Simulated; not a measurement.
# HfO2: a test of stability by relaxation, part 2 of 3

This session takes HfO2 and sets out to break the symmetry and see whether a relaxation comes back.

DFT PBE, scalar-relativistic, plane waves, PAW.

## Step 5: Relaxing from there

Edit input.yaml of step 4 so:

```diff
@@ -30 +30,6 @@
   eigenvalues: true
+relax:
+  adjacent_minimum: "off"
+  f_tol: 0.01
+  max_steps: 80
+  cell: { stress_tol: 0.1 }
```

Launch:

```
dft run input.yaml --threads 2 --pin off --max-ram 5120MiB --backend cpu --events-out ev --progress --plain --runs-dir out
```

The program printed:

```text
Warning: RAYON_NUM_THREADS=2 ignored (pool sized by the plan → 2); use --threads N
Engine: dft, x86_64-unknown-linux-gnu
Pseudopotentials: kind: paw
Pseudopotential: Hf, paw, valence charge 26, recommended cutoff 420 eV (normal), Hf.paw
Pseudopotential: O, paw, valence charge 6, recommended cutoff 420 eV (normal), O.paw
Functional definition: PBE
  parameter kappa = 0.804
  parameter beta = 0.06672455060314922
  exchange = pbe_x(kappa = kappa, mu = beta*pi^2/3)
  correlation = pbe_c(beta = beta)
Crystal: 12 atoms, lattice volume = 128.428 Å³
Basis set: ecut = 420 eV, 2507 PW (Γ), exchange–correlation on 72×72×72 points (8 copies of the dense FFT grid, shifted against one another)
Bands: 92, of which v1, the nominal top of the filled ones, is band 76 counted from 1 (75 counted from 0)
Symmetry: 1 space group operations
Space group: P1 (ITA 1), of the structure as read, at distance tolerance 5.0e-5 Å
k-points: 36 of 64 (time reversal used)
Non-local potential: Hf, projectors of the file, l = 0: 3, l = 1: 2, l = 2: 2, l = 3: 3
Non-local potential: O, projectors of the file, l = 0: 2, l = 1: 2, l = 2: 1
PAW form: soft (Blöchl's): semilocal exchange-correlation on the pseudo side does not see the compensation charge
PAW one-centre angular grid: Hf, 590 points (default); XC on 64 Gauss nodes
PAW one-centre angular grid: O, 110 points (default); XC on 64 Gauss nodes
Initial density: superposition of atomic densities (neutral atoms: chi_scale 0, normalization atom), corrected by the library's trained network
Initial wavefunctions: pseudopotential atomic-orbital guess
Functional: x = pbe(κ = 0.804, μ = 0.2195149727645171), c = pbe(β = 0.06672455060314922)
SCF iter   1: F=—  HF=-67445.139937 eV  |F-HF|=—  |Δ(HF+E_count)|=         —  Δρ=4.10e-3  dr2=1.72e-2  ethr=1.77e-3  ⟨swp⟩=5.4  Hψ=10337  notcnv=0  defer=109
preconditioner: auto → Resta (q_TF=auto, 2.806 Å⁻¹)  ε∞=5.6  [insulator: Δε(μ)=4.192 eV  Ē_g=18.333 eV  σ=0.050 eV  W_gap=1.00  n_scr=50 (ndim 8)  ℏωp=39.3 eV  f_vac=0.038  D(μ)=0.00/eV (n_scr^D=0)  ε∞_Penn≈5.6]
SCF iter   2: F=—  HF=-67445.138065 eV  |F-HF|=—  |Δ(HF+E_count)|=   1.87e-3  Δρ=1.95e-3  dr2=2.51e-3  ethr=1.13e-5  ⟨swp⟩=2.0  Hψ=5976  notcnv=0  defer=124
SCF iter   3: F=—  HF=-67445.138411 eV  |F-HF|=—  |Δ(HF+E_count)|=   3.46e-4  Δρ=8.60e-4  dr2=7.82e-4  ethr=1.65e-6  ⟨swp⟩=2.0  Hψ=3988  notcnv=0  defer=124
SCF iter   4: F=—  HF=-67445.138539 eV  |F-HF|=—  |Δ(HF+E_count)|=   1.28e-4  Δρ=1.71e-4  dr2=4.17e-5  ethr=5.14e-7  ⟨swp⟩=2.0  Hψ=4943  notcnv=0  defer=124
SCF iter   5: F=—  HF=-67445.138652 eV  |F-HF|=—  |Δ(HF+E_count)|=   1.12e-4  Δρ=9.52e-5  dr2=9.81e-6  ethr=2.75e-8  ⟨swp⟩=2.0  Hψ=5712  notcnv=0  defer=124
SCF iter   6: F=—  HF=-67445.138646 eV  |F-HF|=—  |Δ(HF+E_count)|=   5.66e-6  Δρ=3.19e-5  dr2=1.13e-6  ethr=6.45e-9  ⟨swp⟩=2.0  Hψ=5711  notcnv=0  defer=124
SCF iter   7: F=—  HF=-67445.138647 eV  |F-HF|=—  |Δ(HF+E_count)|=   6.49e-7  Δρ=1.66e-5  dr2=2.89e-7  ethr=7.45e-10  ⟨swp⟩=2.0  Hψ=5711  notcnv=0  defer=124
SCF iter   8: F=-67445.138647 eV  HF=-67445.138647 eV  |F-HF|=1.09e-8  |Δ(HF+E_count)|=   3.91e-8  Δρ=5.95e-6  dr2=4.07e-8  ethr=6.58e-11  ⟨swp⟩=10.1  Hψ=14243  notcnv=0
SCF 1 converged in 8 iterations: F = -67445.138647 eV  dr2 = 4.07e-8
relax step   1: F+E_penalty+E_count = -67445.13864670 eV  Δ(F+E_penalty+E_count) = +0.000e0 eV  max|allowed force component| = 2.272e0 eV/Å  Δτ_max = 0.0000 Å  P = +19.132 GPa  Ω = 128.428 Å³  (8 SCF iters, dr2 threshold 1.00e-7 eV, accepted)
Crystal: 12 atoms, lattice volume = 135.137 Å³
Basis set: ecut = 420 eV, 2631 PW (Γ), exchange–correlation on 72×72×72 points (8 copies of the dense FFT grid, shifted against one another)
Initial density: handed on by an earlier stage of this run
Initial wavefunctions: those handed on with the density
iter 1 solved again at ethr=1.03e-4 eV; its pass at ethr=3.10e-3 eV (dr2=1.56e-1 eV) is discarded
SCF iter   1: F=—  HF=-67446.201160 eV  |F-HF|=—  |Δ(HF+E_count)|=         —  Δρ=1.26e-2  dr2=1.58e-1  ethr=1.03e-4  ⟨swp⟩=3.4  Hψ=16496  notcnv=0
preconditioner: auto → Resta (q_TF=auto, 2.782 Å⁻¹)  ε∞=5.5  [insulator: Δε(μ)=4.351 eV  Ē_g=18.092 eV  σ=0.050 eV  W_gap=1.00  n_scr=54 (ndim 8)  ℏωp=38.3 eV  f_vac=0.054  D(μ)=0.00/eV (n_scr^D=0)  ε∞_Penn≈5.5]
SCF iter   2: F=—  HF=-67446.165164 eV  |F-HF|=—  |Δ(HF+E_count)|=   3.60e-2  Δρ=5.60e-3  dr2=3.66e-2  ethr=1.03e-4  ⟨swp⟩=2.1  Hψ=5880  notcnv=0
SCF iter   3: F=—  HF=-67446.157024 eV  |F-HF|=—  |Δ(HF+E_count)|=   8.14e-3  Δρ=2.36e-3  dr2=7.63e-3  ethr=2.41e-5  ⟨swp⟩=2.1  Hψ=4797  notcnv=0
SCF iter   4: F=—  HF=-67446.155900 eV  |F-HF|=—  |Δ(HF+E_count)|=   1.12e-3  Δρ=6.72e-4  dr2=7.26e-4  ethr=5.02e-6  ⟨swp⟩=2.0  Hψ=5706  notcnv=0
SCF iter   5: F=—  HF=-67446.156338 eV  |F-HF|=—  |Δ(HF+E_count)|=   4.38e-4  Δρ=3.97e-4  dr2=1.75e-4  ethr=4.77e-7  ⟨swp⟩=2.0  Hψ=6048  notcnv=0
SCF iter   6: F=—  HF=-67446.156343 eV  |F-HF|=—  |Δ(HF+E_count)|=   4.64e-6  Δρ=1.41e-4  dr2=2.42e-5  ethr=1.15e-7  ⟨swp⟩=2.0  Hψ=6018  notcnv=0
SCF iter   7: F=—  HF=-67446.156351 eV  |F-HF|=—  |Δ(HF+E_count)|=   8.61e-6  Δρ=7.95e-5  dr2=7.87e-6  ethr=1.59e-8  ⟨swp⟩=2.0  Hψ=5984  notcnv=0
SCF iter   8: F=-67446.156353 eV  HF=-67446.156352 eV  |F-HF|=8.84e-7  |Δ(HF+E_count)|=   5.43e-7  Δρ=2.73e-5  dr2=7.69e-7  ethr=7.89e-10  ⟨swp⟩=5.5  Hψ=16287  notcnv=0
SCF 2 converged in 8 iterations: F = -67446.156353 eV  dr2 = 7.69e-7
relax step   2: F+E_penalty+E_count = -67446.15635282 eV  Δ(F+E_penalty+E_count) = -1.018e0 eV  max|allowed force component| = 6.994e-1 eV/Å  Δτ_max = 0.0348 Å  P = +2.594 GPa  Ω = 135.137 Å³  energy of the carried Pulay correction = -3.460e-2 eV  (8 SCF iters, dr2 threshold 1.20e-6 eV, accepted)
Crystal: 12 atoms, lattice volume = 136.406 Å³
Basis set: ecut = 420 eV, 2641 PW (Γ), exchange–correlation on 72×72×72 points (8 copies of the dense FFT grid, shifted against one another)
iter 1 solved again at ethr=4.18e-5 eV; its pass at ethr=3.10e-3 eV (dr2=6.36e-2 eV) is discarded
SCF iter   1: F=—  HF=-67446.315422 eV  |F-HF|=—  |Δ(HF+E_count)|=         —  Δρ=8.78e-3  dr2=6.46e-2  ethr=4.18e-5  ⟨swp⟩=2.9  Hψ=18132  notcnv=0
preconditioner: auto → Resta (q_TF=auto, 2.778 Å⁻¹)  ε∞=5.4  [insulator: Δε(μ)=4.420 eV  Ē_g=18.109 eV  σ=0.050 eV  W_gap=1.00  n_scr=56 (ndim 8)  ℏωp=38.2 eV  f_vac=0.048  D(μ)=0.00/eV (n_scr^D=0)  ε∞_Penn≈5.4]
SCF iter   2: F=—  HF=-67446.302596 eV  |F-HF|=—  |Δ(HF+E_count)|=   1.28e-2  Δρ=4.69e-3  dr2=1.93e-2  ethr=4.18e-5  ⟨swp⟩=2.4  Hψ=4426  notcnv=0
SCF iter   3: F=—  HF=-67446.299329 eV  |F-HF|=—  |Δ(HF+E_count)|=   3.27e-3  Δρ=1.73e-3  dr2=3.06e-3  ethr=1.27e-5  ⟨swp⟩=2.6  Hψ=6220  notcnv=0
SCF iter   4: F=—  HF=-67446.298694 eV  |F-HF|=—  |Δ(HF+E_count)|=   6.35e-4  Δρ=4.26e-4  dr2=1.73e-4  ethr=2.02e-6  ⟨swp⟩=2.0  Hψ=5589  notcnv=0  defer=1
SCF iter   5: F=—  HF=-67446.298757 eV  |F-HF|=—  |Δ(HF+E_count)|=   6.28e-5  Δρ=1.49e-4  dr2=2.17e-5  ethr=1.14e-7  ⟨swp⟩=2.0  Hψ=6018  notcnv=0  defer=1
SCF iter   6: F=—  HF=-67446.298752 eV  |F-HF|=—  |Δ(HF+E_count)|=   5.13e-6  Δρ=6.78e-5  dr2=4.55e-6  ethr=1.43e-8  ⟨swp⟩=2.0  Hψ=6035  notcnv=0  defer=1
SCF iter   7: F=-67446.298753 eV  HF=-67446.298753 eV  |F-HF|=6.30e-7  |Δ(HF+E_count)|=   1.52e-6  Δρ=2.93e-5  dr2=9.84e-7  ethr=7.89e-10  ⟨swp⟩=7.9  Hψ=17984  notcnv=0
SCF 3 converged in 7 iterations: F = -67446.298753 eV  dr2 = 9.84e-7
relax step   3: F+E_penalty+E_count = -67446.29875259 eV  Δ(F+E_penalty+E_count) = -1.424e-1 eV  max|allowed force component| = 4.396e-2 eV/Å  Δτ_max = 0.0422 Å  P = +0.037 GPa  Ω = 136.406 Å³  energy of the carried Pulay correction = -4.095e-2 eV  (7 SCF iters, dr2 threshold 1.20e-6 eV, accepted)
[... 10 lines left out ...]
relax step   4: F+E_penalty+E_count = -67446.30251190 eV  Δ(F+E_penalty+E_count) = -3.759e-3 eV  max|allowed force component| = 2.764e-2 eV/Å  Δτ_max = 0.0217 Å  P = -0.175 GPa  Ω = 136.288 Å³  energy of the carried Pulay correction = -4.036e-2 eV  (6 SCF iters, dr2 threshold 1.08e-6 eV, accepted)
[... 10 lines left out ...]
relax step   5: F+E_penalty+E_count = -67446.30332320 eV  Δ(F+E_penalty+E_count) = -8.113e-4 eV  max|allowed force component| = 3.267e-3 eV/Å  Δτ_max = 0.0055 Å  P = +0.033 GPa  Ω = 136.208 Å³  energy of the carried Pulay correction = -3.996e-2 eV  (5 SCF iters, dr2 threshold 1.51e-7 eV, accepted)
[... 12 lines left out ...]
relax step   6: F+E_penalty+E_count = -67446.39339190 eV  Δ(F+E_penalty+E_count) = -9.007e-2 eV  max|allowed force component| = 8.821e-3 eV/Å  Δτ_max = 0.0000 Å  P = +0.976 GPa  Ω = 136.208 Å³  stress off target by 2.02e0 GPa  SCF on the basis re-selected at this cell (its energy is not comparable with the rows above)  (8 SCF iters)
[... 12 lines left out ...]
relax step   7: F+E_penalty+E_count = -67446.39491250 eV  Δ(F+E_penalty+E_count) = -1.521e-3 eV  max|allowed force component| = 7.569e-3 eV/Å  Δτ_max = 0.0076 Å  P = +0.028 GPa  Ω = 136.855 Å³  energy of the carried Pulay correction = -3.298e-3 eV  (6 SCF iters, dr2 threshold 1.20e-6 eV, accepted)
[... 9 lines left out ...]
relax step   8: F+E_penalty+E_count = -67446.39477479 eV  Δ(F+E_penalty+E_count) = +1.377e-4 eV  max|allowed force component| = 4.553e-4 eV/Å  Δτ_max = 0.0017 Å  P = +0.003 GPa  Ω = 136.890 Å³  energy of the carried Pulay correction = -3.475e-3 eV  (5 SCF iters, dr2 threshold 3.40e-8 eV, accepted)
iter 1 solved again at ethr=9.96e-8 eV; its pass at ethr=3.10e-3 eV (dr2=1.51e-4 eV) is discarded
SCF iter   1: F=—  HF=-67446.398309 eV  |F-HF|=—  |Δ(HF+E_count)|=         —  Δρ=9.43e-5  dr2=9.33e-7  ethr=9.96e-8  ⟨swp⟩=3.1  Hψ=19392  notcnv=0
preconditioner: auto → Resta (q_TF=auto, 2.776 Å⁻¹)  ε∞=5.4  [insulator: Δε(μ)=4.408 eV  Ē_g=18.094 eV  σ=0.050 eV  W_gap=1.00  n_scr=56 (ndim 8)  ℏωp=38.1 eV  f_vac=0.046  D(μ)=0.00/eV (n_scr^D=0)  ε∞_Penn≈5.4]
SCF iter   2: F=—  HF=-67446.398436 eV  |F-HF|=—  |Δ(HF+E_count)|=   1.27e-4  Δρ=4.79e-5  dr2=3.02e-7  ethr=6.14e-10  ⟨swp⟩=2.2  Hψ=6031  notcnv=0
SCF iter   3: F=—  HF=-67446.398450 eV  |F-HF|=—  |Δ(HF+E_count)|=   1.34e-5  Δρ=1.83e-5  dr2=3.52e-8  ethr=1.99e-10  ⟨swp⟩=2.0  Hψ=5167  notcnv=0
SCF iter   4: F=—  HF=-67446.398452 eV  |F-HF|=—  |Δ(HF+E_count)|=   2.08e-6  Δρ=1.23e-6  dr2=1.06e-9  ethr=2.32e-11  ⟨swp⟩=2.0  Hψ=5499  notcnv=0
SCF iter   5: F=-67446.398452 eV  HF=-67446.398452 eV  |F-HF|=1.35e-9  |Δ(HF+E_count)|=  2.18e-10  Δρ=6.65e-7  dr2=3.56e-10  ethr=1.00e-12  ⟨swp⟩=5.5  Hψ=13628  notcnv=0
SCF 9 converged in 5 iterations: F = -67446.398452 eV  dr2 = 3.56e-10
relax step   9: F+E_penalty+E_count = -67446.39845175 eV  Δ(F+E_penalty+E_count) = -3.677e-3 eV  max|allowed force component| = 5.584e-4 eV/Å  Δτ_max = 0.0000 Å  P = +0.011 GPa  Ω = 136.890 Å³  stress off target by 5.59e-2 GPa  SCF on the basis re-selected at this cell (its energy is not comparable with the rows above)  (5 SCF iters)
basis re-selected at this cell: Δ(F+E_penalty+E_count) = -3.677e-3 eV, ΔP = +0.008 GPa vs the last step (what re-selecting the basis moved, of the pressure what is left beyond the Pulay correction that the steps carried, after the strain that the cell walked since its last selection, with what the two solves' SCF thresholds leave and, on support functions, any second-order correction that the steps lacked; it is no measure of the basis error at this ecutwfc). This SCF's stress stands 5.59e-2 GPa from its target on what of the cell is left free (relax.cell.stress_tol is 1.00e-1 GPa) and its largest allowed force component is 5.58e-4 eV/Å (relax.f_tol is 1.00e-2 eV/Å): within both
SCF converged after 5 iterations
Free energy (F): -67446.398452 eV
Harris-Foulkes:  -67446.398452 eV  (|F-HF|=1.35e-9)
Internal energy: -67446.398452 eV  (E = F + TS)
E sigma→0 (E₀):  -67446.398452 eV
Fermi energy:    16.678775 eV
--- Per-component energies (eV) ---
  E_band       = 48.661202
  E_kinetic    = 3083.597078
  E_local      = -23827.267941  (includes V_loc(G=0)·N_el)
  E_nonlocal   = -4588.631113
  E_hartree    = 10890.935598
  E_xc         = -1790.017100
  E_vxc        = -1817.711521  (∫ρ·V_xc dr)
  E_paw        = -28972.317091  (= ΣΔE_a)
  E_vpaw       = 5416.781730  (= ΣTr[D̂ρ^β])
  E_aug_tail   = 0.019797  (compensation charges beyond the density's cutoff)
  E_ewald      = -22242.717680
  E_smearing   = -0.000000  (= −TS)
  E_closure    = 0.000000  (closes the sum)
  Σ components = -67446.398452   (vs F -67446.398452, Δ=0.00e0)
--- Forces (eV/Å), atoms counted from 1 ---
  atom   1  Hf     0.00018938     0.00028986     0.00001984
  atom   2  Hf    -0.00045906     0.00046222     0.00020460
  atom   3  Hf     0.00040948    -0.00024999    -0.00030715
  atom   4  Hf    -0.00018666    -0.00028506     0.00010866
  atom   5  O      0.00027277    -0.00003279     0.00022382
  atom   6  O     -0.00007908    -0.00016636     0.00001633
  atom   7  O      0.00013556     0.00026401    -0.00034409
  atom   8  O     -0.00020862     0.00050821    -0.00009909
  atom   9  O     -0.00016554    -0.00031498    -0.00005324
  atom  10  O      0.00010796    -0.00055867    -0.00016143
  atom  11  O      0.00033826     0.00012016     0.00015892
  atom  12  O     -0.00035646    -0.00003953     0.00023149
  max |Σ_I F_I| component: 2.91e-6 eV/Å
--- Stress (GPa, compression-positive) ---
        0.043607      -0.025720      -0.009727
       -0.025720      -0.008645       0.003032
       -0.009727       0.003032      -0.002563
  P = ⅓ Tr σ = 0.0108 GPa (0.108 kbar)
--- Band table (eV; the first three rows and the last of 36) ---
  k-point 0: bands = ["-46.0423", "-46.0255", "-46.0253", "-46.0237", "-15.0567", "-15.0316", "-15.0286", "-14.8029", "-14.7671", "-14.7432", "-14.7308", "-14.7290", "-14.7217", "-14.6237", "-14.6189", "-14.6181", "-3.5973", "-2.2517", "-2.0741", "-2.0397", "-1.6275", "-1.5563", "-1.4650", "-1.4307", "4.0714", "4.0741", "4.0781", "4.0794", "4.0812", "4.0845", "4.0853", "4.0864", "4.0876", "4.0915", "4.0940", "4.0949", "4.0963", "4.1000", "4.1022", "4.1031", "4.1069", "4.1072", "4.1085", "4.1126", "4.1184", "4.1222", "4.1225", "4.1260", "4.1440", "4.1555", "4.1568", "4.2310", "9.0538", "9.1312", "9.2811", "9.9182", "10.0863", "10.1346", "11.3681", "11.4157", "11.4699", "11.4863", "11.9607", "12.2630", "12.3402", "12.6224", "12.6761", "12.8640", "13.0821", "13.2530", "13.3501", "13.5087", "13.7820", "14.2896", "14.4030", "14.4754", "19.3069", "19.5548", "19.7108", "20.0506", "20.1381", "20.2962", "20.3128", "20.3348", "20.6525", "21.0982", "21.5506", "21.5947", "21.8589", "21.9033", "22.6268", "22.7381"]
  k-point 1: bands = ["-46.0395", "-46.0264", "-46.0255", "-46.0254", "-15.0051", "-15.0043", "-14.9913", "-14.8523", "-14.7712", "-14.7549", "-14.7460", "-14.7353", "-14.6935", "-14.6631", "-14.6390", "-14.6335", "-3.3538", "-2.2202", "-2.1907", "-2.0725", "-1.7253", "-1.5359", "-1.4948", "-1.4680", "4.0686", "4.0729", "4.0770", "4.0793", "4.0810", "4.0836", "4.0855", "4.0863", "4.0912", "4.0916", "4.0936", "4.0955", "4.0957", "4.0988", "4.1022", "4.1027", "4.1077", "4.1094", "4.1141", "4.1144", "4.1201", "4.1211", "4.1221", "4.1236", "4.1417", "4.1537", "4.1590", "4.2140", "9.1880", "9.3401", "9.6375", "9.9953", "10.2446", "10.6272", "10.8979", "11.0412", "11.2585", "11.6224", "11.6431", "12.2538", "12.2848", "12.4203", "12.6649", "12.9133", "13.0405", "13.1402", "13.4443", "13.4628", "13.6958", "14.2093", "14.3120", "14.3445", "19.1297", "19.4986", "19.5558", "19.9379", "20.2084", "20.3373", "20.3949", "20.4861", "21.1943", "21.4120", "21.6961", "21.7386", "21.8237", "22.0238", "22.5789", "22.8753"]
  k-point 2: bands = ["-46.0330", "-46.0329", "-46.0254", "-46.0254", "-14.9394", "-14.9394", "-14.9138", "-14.9137", "-14.8286", "-14.8286", "-14.7369", "-14.7369", "-14.6709", "-14.6708", "-14.6635", "-14.6634", "-2.7552", "-2.7548", "-2.1469", "-2.1464", "-1.6442", "-1.6441", "-1.4939", "-1.4935", "4.0683", "4.0683", "4.0791", "4.0791", "4.0796", "4.0796", "4.0839", "4.0839", "4.0953", "4.0954", "4.0958", "4.0958", "4.1010", "4.1010", "4.1020", "4.1021", "4.1087", "4.1088", "4.1112", "4.1112", "4.1179", "4.1180", "4.1284", "4.1284", "4.1467", "4.1467", "4.1779", "4.1779", "9.4792", "9.4798", "10.2770", "10.2774", "10.5192", "10.5194", "10.8506", "10.8508", "11.0092", "11.0094", "12.0279", "12.0282", "12.0684", "12.0686", "12.6781", "12.6786", "12.8061", "12.8069", "13.5615", "13.5620", "14.1248", "14.1251", "14.2256", "14.2259", "19.0310", "19.0317", "19.6675", "19.6678", "20.4116", "20.4123", "20.5193", "20.5196", "21.7292", "21.7295", "21.7644", "21.7655", "22.1986", "22.1994", "23.1958", "23.1965"]
  k-point 35: bands = ["-46.0293", "-46.0292", "-46.0291", "-46.0291", "-15.0330", "-15.0330", "-15.0328", "-15.0327", "-14.6842", "-14.6842", "-14.6840", "-14.6840", "-14.6567", "-14.6566", "-14.6565", "-14.6565", "-2.5273", "-2.5270", "-2.5267", "-2.5264", "-1.5052", "-1.5052", "-1.5047", "-1.5046", "4.0731", "4.0731", "4.0732", "4.0732", "4.0863", "4.0863", "4.0864", "4.0864", "4.0950", "4.0950", "4.0951", "4.0951", "4.0982", "4.0982", "4.0983", "4.0983", "4.1112", "4.1112", "4.1113", "4.1113", "4.1243", "4.1244", "4.1244", "4.1244", "4.1518", "4.1518", "4.1519", "4.1519", "10.2669", "10.2673", "10.2674", "10.2677", "10.6730", "10.6732", "10.6736", "10.6738", "11.6594", "11.6596", "11.6600", "11.6602", "12.3645", "12.3649", "12.3654", "12.3657", "13.0080", "13.0082", "13.0085", "13.0087", "13.6562", "13.6563", "13.6572", "13.6575", "19.0804", "19.0806", "19.0813", "19.0818", "20.2719", "20.2724", "20.2727", "20.2730", "21.2657", "21.2662", "21.2669", "21.2677", "22.9649", "22.9652", "22.9663", "22.9665"]
--- Relaxed structure (7 steps of the walk, 7 accepted, 2 SCFs on fresh bases) ---
  F+E_penalty+E_count = -67446.39845175 eV   max|allowed force component| = 5.584e-4 eV/Å   (the final SCF, on the basis selected at the relaxed cell)
  cell:  # Å, volume = 136.8896 Å³
    - [5.293097978457576, 0.0005601970671913708, 0.00033515680026648814]
    - [0.0005404503648070371, 5.069524561122521, -8.633404782757478e-5]
    - [0.0003358041257908312, -9.261543665988956e-5, 5.10144645183091]
  atoms:
    - { symbol: Hf, position: [0.032589638414721796, 0.26628530062488504, 0.24000554226099924] }
    - { symbol: Hf, position: [0.4674094542962374, 0.266298834703488, 0.7399735969980193] }
    - { symbol: Hf, position: [0.5325918552401073, 0.7336704080434188, 0.23999182690410772] }
    - { symbol: Hf, position: [0.9674057227697368, 0.7337299917962301, 0.7399996442800703] }
    - { symbol: O, position: [0.3653844002767787, 0.06760340411363926, 0.38319393673111773] }
    - { symbol: O, position: [0.13459962964301675, 0.06760714437268349, 0.8831762248157583] }
    - { symbol: O, position: [0.7292280949004365, 0.46279014563666343, 0.48983146671000516] }
    - { symbol: O, position: [0.7708002782874627, 0.462786818981719, 0.9898142034000303] }
    - { symbol: O, position: [0.2707913832955494, 0.5372098929087077, 0.9898237138666333] }
    - { symbol: O, position: [0.2292215801747133, 0.5372210424733967, 0.4898085478443247] }
    - { symbol: O, position: [0.8653805246467556, 0.9323920332947392, 0.38317714236448563] }
    - { symbol: O, position: [0.6345974381544847, 0.9324049830504307, 0.8832041535244484] }
```

Run time: 2 min. Hardware: 2 threads of Intel Xeon Platinum 8488C (Sapphire Rapids), shared host; peak memory 0.71 GiB.

The steps of the relaxation:

```csv
step,E - E(step 1) (eV/cell),largest force component (eV/Å),pressure (GPa),volume (Å³)
1,0.0000,2.2721,19.13,128.43
2,-1.0177,0.6994,2.59,135.14
3,-1.1601,0.0440,0.04,136.41
4,-1.1639,0.0276,-0.18,136.29
5,-1.1647,0.0033,0.03,136.21
6,-1.2547,0.0088,0.98,136.21
7,-1.2563,0.0076,0.03,136.86
8,-1.2561,0.0005,0.00,136.89
9,-1.2598,0.0006,0.01,136.89
```

Step 1 is the start. Steps 6, 9 each repeat the geometry before them on a plane-wave basis chosen anew, so the energy can jump there without any move.

|  | before | after | change |
| --- | --- | --- | --- |
| a (Å) | 4.974 | 5.293 | +6.4 % |
| b (Å) | 5.087 | 5.070 | -0.4 % |
| c (Å) | 5.087 | 5.101 | +0.3 % |
| α (°) | 90.08 | 90.00 | -0.1 % |
| β (°) | 89.05 | 89.99 | +1.1 % |
| γ (°) | 86.21 | 89.99 | +4.4 % |
| volume (Å³/atom) | 10.70 | 11.41 | +6.6 % |
| shortest distance (Å) | 1.922 | 2.045 | +6.4 % |
| space group (0.01 Å) | P1 | Pca2_1 | changed |

## Step 6: Breaking the symmetry

All atoms moved at random, sigma 0.1 Å a component. Displacements in the unstrained cell, with the mean shift removed:

```csv
atom,ux (Å),uy (Å),uz (Å)
Hf1,-0.012,-0.075,-0.012
Hf2,0.054,0.040,-0.050
Hf3,0.118,0.118,0.089
Hf4,0.193,0.173,-0.053
O5,-0.208,-0.019,0.003
O6,0.015,-0.042,-0.154
O7,-0.036,0.058,-0.016
O8,-0.118,0.056,0.039
O9,0.080,-0.065,0.201
O10,-0.068,-0.083,0.127
O11,0.074,-0.079,0.033
O12,-0.093,-0.081,-0.206
```

[end of part 2 of 3]
